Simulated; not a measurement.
# TiO2: the cell at several levels of theory, part 3 of 3

Plane waves. The steps go on from the part before.

## 4. Relaxation with PBEsol

The cell of step 2 is the starting point.

File input.yaml:

```yaml
crystal:
  lattice:
    - [4.5792135314, 0.0, 0.0]
    - [0.0, 5.573471713, 0.0]
    - [0.0, 0.0, 4.9233573715]
  atoms:
    - { symbol: Ti, position: [0.5, 0.6774333785, 0.75] }
    - { symbol: Ti, position: [0.0, 0.8225666215, 0.25] }
    - { symbol: Ti, position: [0.5, 0.3225666215, 0.25] }
    - { symbol: Ti, position: [0.0, 0.1774333785, 0.75] }
    - { symbol: O, position: [0.7288753524, 0.6195076566, 0.0809626502] }
    - { symbol: O, position: [0.2288753524, 0.8804923434, 0.9190373498] }
    - { symbol: O, position: [0.7711246476, 0.8804923434, 0.5809626502] }
    - { symbol: O, position: [0.2711246476, 0.6195076566, 0.4190373498] }
    - { symbol: O, position: [0.7288753524, 0.3804923434, 0.5809626502] }
    - { symbol: O, position: [0.2288753524, 0.1195076566, 0.4190373498] }
    - { symbol: O, position: [0.7711246476, 0.1195076566, 0.0809626502] }
    - { symbol: O, position: [0.2711246476, 0.3804923434, 0.9190373498] }
kpoints:
  mp_grid: { grid: [6, 4, 6] }
hamiltonian:
  xc: pbesol
scf:
  occupations: { method: fermi_dirac, width: 0.02 }
relax:
  f_tol: 0.005
  cell: {}
```

Log:

```text
Engine: dft, x86_64-unknown-linux-gnu
Pseudopotentials: kind: paw
Pseudopotential: Ti, paw, valence charge 12, recommended cutoff 420 eV (normal), Ti.paw
Pseudopotential: O, paw, valence charge 6, recommended cutoff 420 eV (normal), O.paw
Functional definition: PBEsol
  exchange = pbesol_x
  correlation = pbesol_c
Crystal: 12 atoms, lattice volume = 125.655 Å³
Basis set: ecut = 420 eV, 2461 PW (Γ), exchange–correlation on 64×80×72 points (8 copies of the dense FFT grid, shifted against one another)
Bands: 60, of which v1, the nominal top of the filled ones, is band 48 counted from 1 (47 counted from 0)
Symmetry: 8 space group operations
Space group: Pbcn (ITA 60), of the structure as read, at distance tolerance 5.0e-5 Å
k-points: 48 of 144
Non-local potential: Ti, projectors of the file, l = 0: 3, l = 1: 2, l = 2: 3, l = 3: 1
Non-local potential: O, projectors of the file, l = 0: 2, l = 1: 2, l = 2: 1
PAW form: soft (Blöchl's): semilocal exchange-correlation on the pseudo side does not see the compensation charge
PAW frozen core: Ti, regenerated for the run's functional, and the local potential with it (the file was generated under x = pbe(κ = 0.804, μ = 0.2195149727645171), c = pbe(β = 0.06672455060314922))
PAW frozen core: O, regenerated for the run's functional, and the local potential with it (the file was generated under x = pbe(κ = 0.804, μ = 0.2195149727645171), c = pbe(β = 0.06672455060314922))
PAW one-centre angular grid: Ti, 590 points (default); XC on 64 Gauss nodes
PAW one-centre angular grid: O, 110 points (default); XC on 64 Gauss nodes
Initial density: superposition of atomic densities (neutral atoms: chi_scale 0, normalization atom), corrected by the library's trained network
Initial wavefunctions: pseudopotential atomic-orbital guess
Functional: x = pbesol(κ = 0.804, μ = 0.12345679012345678), c = pbesol(β = 0.046)
SCF iter   1: F=—  HF=-14399.302772 eV  |F-HF|=—  |Δ(HF+E_count)|=         —  Δρ=2.03e-2  dr2=4.28e-1  ethr=1.77e-3  ⟨swp⟩=5.1  Hψ=10905  notcnv=0
preconditioner: auto → Resta (q_TF=auto, 2.609 Å⁻¹)  ε∞=9.1  [insulator: Δε(μ)=2.419 eV  Ē_g=9.325 eV  σ=0.020 eV  W_gap=1.00  n_scr=34 (ndim 8)  ℏωp=26.5 eV  f_vac=0.017  D(μ)=0.00/eV (n_scr^D=0)  ε∞_Penn≈9.1]
SCF iter   2: F=—  HF=-14399.234699 eV  |F-HF|=—  |Δ(HF+E_count)|=   6.81e-2  Δρ=9.99e-3  dr2=1.15e-1  ethr=4.46e-4  ⟨swp⟩=2.1  Hψ=5145  notcnv=0  defer=192
SCF iter   3: F=—  HF=-14399.215178 eV  |F-HF|=—  |Δ(HF+E_count)|=   1.95e-2  Δρ=2.93e-3  dr2=7.64e-3  ethr=1.20e-4  ⟨swp⟩=2.1  Hψ=4229  notcnv=0  defer=192
SCF iter   4: F=—  HF=-14399.213687 eV  |F-HF|=—  |Δ(HF+E_count)|=   1.49e-3  Δρ=6.99e-4  dr2=4.13e-4  ethr=7.96e-6  ⟨swp⟩=2.0  Hψ=5181  notcnv=0  defer=192
SCF iter   5: F=—  HF=-14399.213446 eV  |F-HF|=—  |Δ(HF+E_count)|=   2.42e-4  Δρ=1.28e-4  dr2=2.51e-5  ethr=4.31e-7  ⟨swp⟩=2.7  Hψ=4270  notcnv=0  defer=192
SCF iter   6: F=—  HF=-14399.213787 eV  |F-HF|=—  |Δ(HF+E_count)|=   3.41e-4  Δρ=4.79e-5  dr2=2.66e-6  ethr=2.62e-8  ⟨swp⟩=3.0  Hψ=5659  notcnv=0  defer=192
SCF iter   7: F=—  HF=-14399.213788 eV  |F-HF|=—  |Δ(HF+E_count)|=   8.95e-7  Δρ=9.11e-6  dr2=1.21e-7  ethr=2.77e-9  ⟨swp⟩=2.2  Hψ=4189  notcnv=0  defer=192
SCF iter   8: F=-14399.213788 eV  HF=-14399.213788 eV  |F-HF|=3.13e-9  |Δ(HF+E_count)|=   1.13e-7  Δρ=2.85e-6  dr2=1.05e-8  ethr=1.04e-10  ⟨swp⟩=4.0  Hψ=8759  notcnv=0
SCF 1 converged in 8 iterations: F = -14399.213788 eV  dr2 = 1.05e-8
relax step   1: F+E_penalty+E_count = -14399.21378794 eV  Δ(F+E_penalty+E_count) = +0.000e0 eV  max|allowed force component| = 4.371e-2 eV/Å  Δτ_max = 0.0000 Å  P = -6.933 GPa  Ω = 125.655 Å³  (8 SCF iters, dr2 threshold 1.00e-7 eV, accepted)
Crystal: 12 atoms, lattice volume = 122.701 Å³
Basis set: ecut = 420 eV, 2413 PW (Γ), exchange–correlation on 64×80×72 points (8 copies of the dense FFT grid, shifted against one another)
Initial density: handed on by an earlier stage of this run
Initial wavefunctions: those handed on with the density
iter 1 solved again at ethr=2.09e-5 eV; its pass at ethr=3.10e-3 eV (dr2=2.01e-2 eV) is discarded
SCF iter   1: F=—  HF=-14399.311518 eV  |F-HF|=—  |Δ(HF+E_count)|=         —  Δρ=4.55e-3  dr2=2.09e-2  ethr=2.09e-5  ⟨swp⟩=1.4  Hψ=13366  notcnv=0
preconditioner: auto → Resta (q_TF=auto, 2.619 Å⁻¹)  ε∞=8.8  [insulator: Δε(μ)=2.694 eV  Ē_g=9.605 eV  σ=0.020 eV  W_gap=1.00  n_scr=34 (ndim 8)  ℏωp=26.8 eV  f_vac=0.012  D(μ)=0.00/eV (n_scr^D=0)  ε∞_Penn≈8.8]
SCF iter   2: F=—  HF=-14399.308411 eV  |F-HF|=—  |Δ(HF+E_count)|=   3.11e-3  Δρ=2.23e-3  dr2=6.41e-3  ethr=2.09e-5  ⟨swp⟩=2.0  Hψ=4992  notcnv=0
SCF iter   3: F=—  HF=-14399.307886 eV  |F-HF|=—  |Δ(HF+E_count)|=   5.25e-4  Δρ=8.99e-4  dr2=1.13e-3  ethr=6.67e-6  ⟨swp⟩=2.0  Hψ=4582  notcnv=0
SCF iter   4: F=—  HF=-14399.307291 eV  |F-HF|=—  |Δ(HF+E_count)|=   5.95e-4  Δρ=2.84e-4  dr2=1.52e-4  ethr=1.18e-6  ⟨swp⟩=2.4  Hψ=4381  notcnv=0
SCF iter   5: F=—  HF=-14399.307301 eV  |F-HF|=—  |Δ(HF+E_count)|=   1.05e-5  Δρ=6.72e-5  dr2=6.07e-6  ethr=1.58e-7  ⟨swp⟩=2.0  Hψ=3988  notcnv=0
SCF iter   6: F=-14399.307306 eV  HF=-14399.307306 eV  |F-HF|=1.59e-7  |Δ(HF+E_count)|=   4.22e-6  Δρ=1.39e-5  dr2=2.98e-7  ethr=1.25e-9  ⟨swp⟩=4.0  Hψ=9212  notcnv=0
SCF 2 converged in 6 iterations: F = -14399.307306 eV  dr2 = 2.98e-7
relax step   2: F+E_penalty+E_count = -14399.30730583 eV  Δ(F+E_penalty+E_count) = -9.352e-2 eV  max|allowed force component| = 7.984e-2 eV/Å  Δτ_max = 0.0069 Å  P = -1.638 GPa  Ω = 122.701 Å³  energy of the carried Pulay correction = +1.496e-2 eV  (6 SCF iters, dr2 threshold 1.20e-6 eV, accepted)
Crystal: 12 atoms, lattice volume = 121.783 Å³
Basis set: ecut = 420 eV, 2393 PW (Γ), exchange–correlation on 64×80×72 points (8 copies of the dense FFT grid, shifted against one another)
iter 1 solved again at ethr=2.79e-6 eV; its pass at ethr=3.10e-3 eV (dr2=2.68e-3 eV) is discarded
SCF iter   1: F=—  HF=-14399.317700 eV  |F-HF|=—  |Δ(HF+E_count)|=         —  Δρ=1.55e-3  dr2=2.54e-3  ethr=2.79e-6  ⟨swp⟩=2.3  Hψ=13342  notcnv=0
preconditioner: auto → Resta (q_TF=auto, 2.622 Å⁻¹)  ε∞=8.8  [insulator: Δε(μ)=2.697 eV  Ē_g=9.634 eV  σ=0.020 eV  W_gap=1.00  n_scr=30 (ndim 8)  ℏωp=26.9 eV  f_vac=0.012  D(μ)=0.00/eV (n_scr^D=0)  ε∞_Penn≈8.8]
SCF iter   2: F=—  HF=-14399.317742 eV  |F-HF|=—  |Δ(HF+E_count)|=   4.20e-5  Δρ=7.67e-4  dr2=7.78e-4  ethr=2.65e-6  ⟨swp⟩=2.0  Hψ=4570  notcnv=0
SCF iter   3: F=—  HF=-14399.317523 eV  |F-HF|=—  |Δ(HF+E_count)|=   2.19e-4  Δρ=3.11e-4  dr2=1.58e-4  ethr=8.10e-7  ⟨swp⟩=2.0  Hψ=3592  notcnv=0
SCF iter   4: F=—  HF=-14399.317493 eV  |F-HF|=—  |Δ(HF+E_count)|=   3.08e-5  Δρ=8.97e-5  dr2=1.75e-5  ethr=1.65e-7  ⟨swp⟩=2.2  Hψ=4065  notcnv=0
SCF iter   5: F=-14399.317493 eV  HF=-14399.317492 eV  |F-HF|=4.59e-7  |Δ(HF+E_count)|=   4.02e-7  Δρ=2.44e-5  dr2=7.59e-7  ethr=1.25e-9  ⟨swp⟩=3.0  Hψ=10581  notcnv=0
SCF 3 converged in 5 iterations: F = -14399.317493 eV  dr2 = 7.59e-7
relax step   3: F+E_penalty+E_count = -14399.31749268 eV  Δ(F+E_penalty+E_count) = -1.019e-2 eV  max|allowed force component| = 7.704e-2 eV/Å  Δτ_max = 0.0020 Å  P = +0.141 GPa  Ω = 121.783 Å³  energy of the carried Pulay correction = +1.968e-2 eV  (5 SCF iters, dr2 threshold 1.20e-6 eV, accepted)
[... 11 lines left out ...]
relax step   4: F+E_penalty+E_count = -14399.31798877 eV  Δ(F+E_penalty+E_count) = -4.961e-4 eV  max|allowed force component| = 5.511e-2 eV/Å  Δτ_max = 0.0163 Å  P = -0.157 GPa  Ω = 121.699 Å³  energy of the carried Pulay correction = +2.011e-2 eV  (6 SCF iters, dr2 threshold 3.71e-7 eV, accepted)
[... 9 lines left out ...]
relax step   5: F+E_penalty+E_count = -14399.31938321 eV  Δ(F+E_penalty+E_count) = -1.394e-3 eV  max|allowed force component| = 7.294e-3 eV/Å  Δτ_max = 0.0058 Å  P = -0.013 GPa  Ω = 121.779 Å³  energy of the carried Pulay correction = +1.970e-2 eV  (5 SCF iters, dr2 threshold 3.79e-7 eV, accepted)
[... 10 lines left out ...]
relax step   6: F+E_penalty+E_count = -14399.31939308 eV  Δ(F+E_penalty+E_count) = -9.874e-6 eV  max|allowed force component| = 3.747e-3 eV/Å  Δτ_max = 0.0015 Å  P = +0.012 GPa  Ω = 121.785 Å³  energy of the carried Pulay correction = +1.966e-2 eV  (6 SCF iters, dr2 threshold 3.33e-9 eV, accepted)
[... 9 lines left out ...]
relax step   7: F+E_penalty+E_count = -14399.30312242 eV  Δ(F+E_penalty+E_count) = +1.627e-2 eV  max|allowed force component| = 3.652e-3 eV/Å  Δτ_max = 0.0000 Å  P = -0.238 GPa  Ω = 121.785 Å³  stress off target by 2.76e-1 GPa  SCF on the basis re-selected at this cell (its energy is not comparable with the rows above)  (6 SCF iters)
[... 10 lines left out ...]
relax step   8: F+E_penalty+E_count = -14399.30389402 eV  Δ(F+E_penalty+E_count) = -7.716e-4 eV  max|allowed force component| = 2.011e-4 eV/Å  Δτ_max = 0.0007 Å  P = -0.003 GPa  Ω = 121.657 Å³  energy of the carried Pulay correction = +6.584e-4 eV  (5 SCF iters, dr2 threshold 1.91e-7 eV, accepted)
iter 1 solved again at ethr=2.75e-8 eV; its pass at ethr=3.10e-3 eV (dr2=2.64e-5 eV) is discarded
SCF iter   1: F=—  HF=-14399.302894 eV  |F-HF|=—  |Δ(HF+E_count)|=         —  Δρ=1.14e-5  dr2=3.31e-8  ethr=2.75e-8  ⟨swp⟩=3.8  Hψ=18079  notcnv=0
preconditioner: auto → Resta (q_TF=auto, 2.623 Å⁻¹)  ε∞=8.8  [insulator: Δε(μ)=2.660 eV  Ē_g=9.613 eV  σ=0.020 eV  W_gap=1.00  n_scr=30 (ndim 8)  ℏωp=26.9 eV  f_vac=0.013  D(μ)=0.00/eV (n_scr^D=0)  ε∞_Penn≈8.8]
SCF iter   2: F=—  HF=-14399.303249 eV  |F-HF|=—  |Δ(HF+E_count)|=   3.55e-4  Δρ=5.86e-6  dr2=1.25e-8  ethr=3.45e-11  ⟨swp⟩=2.9  Hψ=5772  notcnv=0
SCF iter   3: F=—  HF=-14399.303249 eV  |F-HF|=—  |Δ(HF+E_count)|=   1.48e-8  Δρ=1.90e-6  dr2=4.87e-9  ethr=1.30e-11  ⟨swp⟩=2.0  Hψ=3978  notcnv=0
SCF iter   4: F=—  HF=-14399.303249 eV  |F-HF|=—  |Δ(HF+E_count)|=  2.07e-10  Δρ=9.19e-7  dr2=1.09e-9  ethr=5.07e-12  ⟨swp⟩=2.0  Hψ=3841  notcnv=0
SCF iter   5: F=—  HF=-14399.303249 eV  |F-HF|=—  |Δ(HF+E_count)|=  2.44e-10  Δρ=3.75e-7  dr2=1.77e-10  ethr=1.13e-12  ⟨swp⟩=2.0  Hψ=4392  notcnv=0
SCF iter   6: F=-14399.303249 eV  HF=-14399.303249 eV  |F-HF|=1.82e-12  |Δ(HF+E_count)|=  5.09e-11  Δρ=1.17e-7  dr2=1.38e-11  ethr=1.00e-12  ⟨swp⟩=4.1  Hψ=8620  notcnv=0
SCF 9 converged in 6 iterations: F = -14399.303249 eV  dr2 = 1.38e-11
relax step   9: F+E_penalty+E_count = -14399.30324897 eV  Δ(F+E_penalty+E_count) = +6.451e-4 eV  max|allowed force component| = 2.403e-4 eV/Å  Δτ_max = 0.0000 Å  P = -0.008 GPa  Ω = 121.657 Å³  stress off target by 1.87e-2 GPa  SCF on the basis re-selected at this cell (its energy is not comparable with the rows above)  (6 SCF iters)
basis re-selected at this cell: Δ(F+E_penalty+E_count) = +6.451e-4 eV, ΔP = -0.005 GPa vs the last step (what re-selecting the basis moved, of the pressure what is left beyond the Pulay correction that the steps carried, after the strain that the cell walked since its last selection, with what the two solves' SCF thresholds leave and, on support functions, any second-order correction that the steps lacked; it is no measure of the basis error at this ecutwfc). This SCF's stress stands 1.87e-2 GPa from its target on what of the cell is left free (relax.cell.stress_tol is 5.00e-2 GPa) and its largest allowed force component is 2.40e-4 eV/Å (relax.f_tol is 5.00e-3 eV/Å): within both
SCF converged after 6 iterations
Free energy (F): -14399.303249 eV
Harris-Foulkes:  -14399.303249 eV  (|F-HF|=1.82e-12)
Internal energy: -14399.303249 eV  (E = F + TS)
E sigma→0 (E₀):  -14399.303249 eV
Fermi energy:    10.351850 eV
--- Per-component energies (eV) ---
  E_band       = -743.565182
  E_kinetic    = 2489.676934
  E_local      = -5938.452757  (includes V_loc(G=0)·N_el)
  E_nonlocal   = 401.463960
  E_hartree    = 2247.328164
  E_xc         = -974.330535
  E_vxc        = -1240.306205  (∫ρ·V_xc dr)
  E_paw        = -5298.118274  (= ΣΔE_a)
  E_vpaw       = -950.623280  (= ΣTr[D̂ρ^β])
  E_aug_tail   = 0.019977  (compensation charges beyond the density's cutoff)
  E_ewald      = -7327.730559
  E_core_change = 0.839841  (= ΣΔE_core)
  E_smearing   = -0.000000  (= −TS)
  E_closure    = -0.000000  (closes the sum)
  Σ components = -14399.303249   (vs F -14399.303249, Δ=0.00e0)
--- Forces (eV/Å), atoms counted from 1 ---
  atom   1  Ti     0.00000000     0.00024033     0.00000000
  atom   2  Ti    -0.00000000    -0.00024033     0.00000000
  atom   3  Ti    -0.00000000    -0.00024033     0.00000000
  atom   4  Ti    -0.00000000     0.00024033    -0.00000000
  atom   5  O     -0.00005145    -0.00006303     0.00008063
  atom   6  O     -0.00005145     0.00006303    -0.00008063
  atom   7  O      0.00005145     0.00006303     0.00008063
  atom   8  O      0.00005145    -0.00006303    -0.00008063
  atom   9  O     -0.00005145     0.00006303     0.00008063
  atom  10  O     -0.00005145    -0.00006303    -0.00008063
  atom  11  O      0.00005145    -0.00006303     0.00008063
  atom  12  O      0.00005145     0.00006303    -0.00008063
  max |Σ_I F_I| component: 1.11e-17 eV/Å
--- Stress (GPa, compression-positive) ---
       -0.002183       0.000000       0.000000
        0.000000      -0.018656       0.000000
        0.000000       0.000000      -0.003072
  P = ⅓ Tr σ = -0.0080 GPa (-0.080 kbar)
--- Band table (eV; the first three rows and the last of 48) ---
  k-point 0: bands = ["-47.0181", "-46.9935", "-46.9859", "-46.9793", "-23.6117", "-23.5208", "-23.4952", "-23.4325", "-23.4128", "-23.4110", "-23.3850", "-23.3627", "-23.3065", "-23.3035", "-23.2828", "-23.2808", "-8.7745", "-7.5114", "-7.3463", "-7.1382", "-7.1204", "-7.0662", "-6.8717", "-6.7709", "3.8922", "4.0148", "4.5245", "4.5499", "4.9718", "5.0471", "5.2462", "5.5852", "5.8549", "5.8772", "6.4997", "6.5113", "6.6638", "6.7867", "6.7924", "7.1889", "7.3922", "7.5287", "8.1099", "8.4846", "8.4981", "8.6163", "9.0114", "9.0247", "11.7454", "11.7514", "11.8943", "11.9178", "11.9315", "12.3927", "12.7326", "12.7556", "12.9366", "13.1635", "13.5646", "13.8427"]
  k-point 1: bands = ["-47.0155", "-46.9930", "-46.9864", "-46.9819", "-23.5931", "-23.5389", "-23.4838", "-23.4834", "-23.3883", "-23.3857", "-23.3690", "-23.3553", "-23.3165", "-23.3097", "-23.2993", "-23.2850", "-8.6717", "-7.5143", "-7.3827", "-7.2572", "-7.0121", "-7.0047", "-6.9620", "-6.8073", "4.0051", "4.2576", "4.4785", "4.5289", "4.5631", "5.1512", "5.3683", "5.4415", "5.8067", "5.9412", "6.3698", "6.6511", "6.6915", "6.8974", "7.0026", "7.0135", "7.4086", "7.7891", "7.9587", "8.1846", "8.3581", "8.6598", "8.8990", "8.9800", "11.8285", "11.8555", "11.8749", "11.9301", "12.0751", "12.3291", "12.7039", "12.8031", "13.0470", "13.2414", "13.4974", "13.8704"]
  k-point 2: bands = ["-47.0084", "-46.9916", "-46.9890", "-46.9878", "-23.5609", "-23.5419", "-23.5335", "-23.4543", "-23.4005", "-23.3545", "-23.3505", "-23.3502", "-23.3273", "-23.3251", "-23.3189", "-23.2958", "-8.3870", "-7.6383", "-7.4255", "-7.3612", "-7.0783", "-6.9265", "-6.9143", "-6.9040", "4.1261", "4.1730", "4.5578", "4.6164", "4.9338", "4.9491", "5.2456", "5.4483", "5.7056", "6.0784", "6.2987", "6.4334", "6.7769", "6.9837", "7.1395", "7.1678", "7.2160", "7.5771", "7.8674", "8.1405", "8.2330", "8.7163", "8.7784", "8.8389", "11.7666", "11.7823", "12.0163", "12.0427", "12.4189", "12.5163", "12.6401", "12.9133", "13.1397", "13.2715", "13.4157", "13.8274"]
  k-point 47: bands = ["-46.9941", "-46.9941", "-46.9941", "-46.9941", "-23.5571", "-23.5571", "-23.5571", "-23.5571", "-23.3392", "-23.3392", "-23.3392", "-23.3392", "-23.3093", "-23.3093", "-23.3093", "-23.3093", "-7.6462", "-7.6462", "-7.6462", "-7.6462", "-7.0315", "-7.0315", "-7.0315", "-7.0315", "4.4866", "4.4866", "4.4866", "4.4866", "5.0513", "5.0513", "5.0513", "5.0513", "6.2479", "6.2479", "6.2479", "6.2479", "7.2123", "7.2123", "7.2123", "7.2123", "7.7259", "7.7259", "7.7259", "7.7259", "8.2054", "8.2054", "8.2054", "8.2054", "12.0894", "12.0894", "12.0894", "12.0894", "12.5864", "12.5864", "12.5864", "12.5864", "13.0148", "13.0148", "13.0148", "13.0148"]
--- Relaxed structure (7 steps of the walk, 7 accepted, 2 SCFs on fresh bases) ---
  F+E_penalty+E_count = -14399.30324897 eV   max|allowed force component| = 2.403e-4 eV/Å   (the final SCF, on the basis selected at the relaxed cell)
  cell:  # Å, volume = 121.6569 Å³
    - [4.537502480584458, 0.0, 0.0]
    - [0.0, 5.495287370171999, 0.0]
    - [0.0, 0.0, 4.878984059627157]
  atoms:
    - { symbol: Ti, position: [0.5, 0.675120199094409, 0.75] }
    - { symbol: Ti, position: [-3.9461003694595565e-20, 0.8248798009055909, 0.25] }
    - { symbol: Ti, position: [0.5, 0.324879800905591, 0.25] }
    - { symbol: Ti, position: [-3.9461003694595565e-20, 0.17512019909440898, 0.75] }
    - { symbol: O, position: [0.7284549132359347, 0.6182120033310441, 0.08119422620595554] }
    - { symbol: O, position: [0.22845491323593464, 0.8817879966689558, 0.9188057737940446] }
    - { symbol: O, position: [0.7715450867640653, 0.8817879966689558, 0.5811942262059556] }
    - { symbol: O, position: [0.2715450867640654, 0.6182120033310441, 0.41880577379404454] }
    - { symbol: O, position: [0.7284549132359347, 0.3817879966689558, 0.5811942262059556] }
    - { symbol: O, position: [0.22845491323593464, 0.11821200333104412, 0.41880577379404454] }
    - { symbol: O, position: [0.7715450867640653, 0.11821200333104412, 0.08119422620595554] }
    - { symbol: O, position: [0.2715450867640654, 0.3817879966689558, 0.9188057737940446] }
```

Run time: 9 s. Hardware: 1 × NVIDIA H100 80GB HBM3 with 2 threads of AMD EPYC 7R13 (Zen 3), shared host; peak host memory 1.2 GiB.

Ionic steps:

```tsv
step	energy change (meV/atom)	largest force (eV/Å)	pressure (GPa)	volume (Å³/atom)
1	0.0	0.0437	-6.93	10.471
2	-7.8	0.0798	-1.64	10.225
3	-8.6	0.0770	0.14	10.149
4	-8.7	0.0551	-0.16	10.142
5	-8.8	0.0073	-0.01	10.148
6	-8.8	0.0037	0.01	10.149
7	-7.4	0.0037	-0.24	10.149
8	-7.5	0.0002	0.00	10.138
9	-7.5	0.0002	-0.01	10.138
```

Steps 7, 9 solve the same cell on a plane-wave basis chosen anew, so the energy can jump there without a move.

The table lists every geometry solved, with passes on a fresh basis, whose energies don't compare exactly with the rows above.

|  | before | after | change |
| --- | --- | --- | --- |
| a (Å) | 4.579 | 4.538 | -0.91 % |
| b (Å) | 5.573 | 5.495 | -1.40 % |
| c (Å) | 4.923 | 4.879 | -0.90 % |
| volume (Å³/atom) | 10.471 | 10.138 | -3.18 % |
| shortest distance (Å) | 1.875 | 1.867 | -0.41 % |
| space group | Pbcn | Pbcn | same |

## 5. The cells side by side

The summary covers parts 1 to 3.

```
 level  a (Å)  b (Å)  c (Å)  volume (Å³/atom)  space group  SCF geometries
   PBE  4.579  5.573  4.923            10.471         Pbcn               9
r2SCAN  4.546  5.513  4.894            10.220         Pbcn               7
PBEsol  4.538  5.495  4.879            10.138         Pbcn               9
```

From the start to the first minimum the volume moved by +2.0 %. PBEsol gives the smallest cell and PBE the largest; they differ by 3.3 % in volume, a mean of 1.1 % in length.
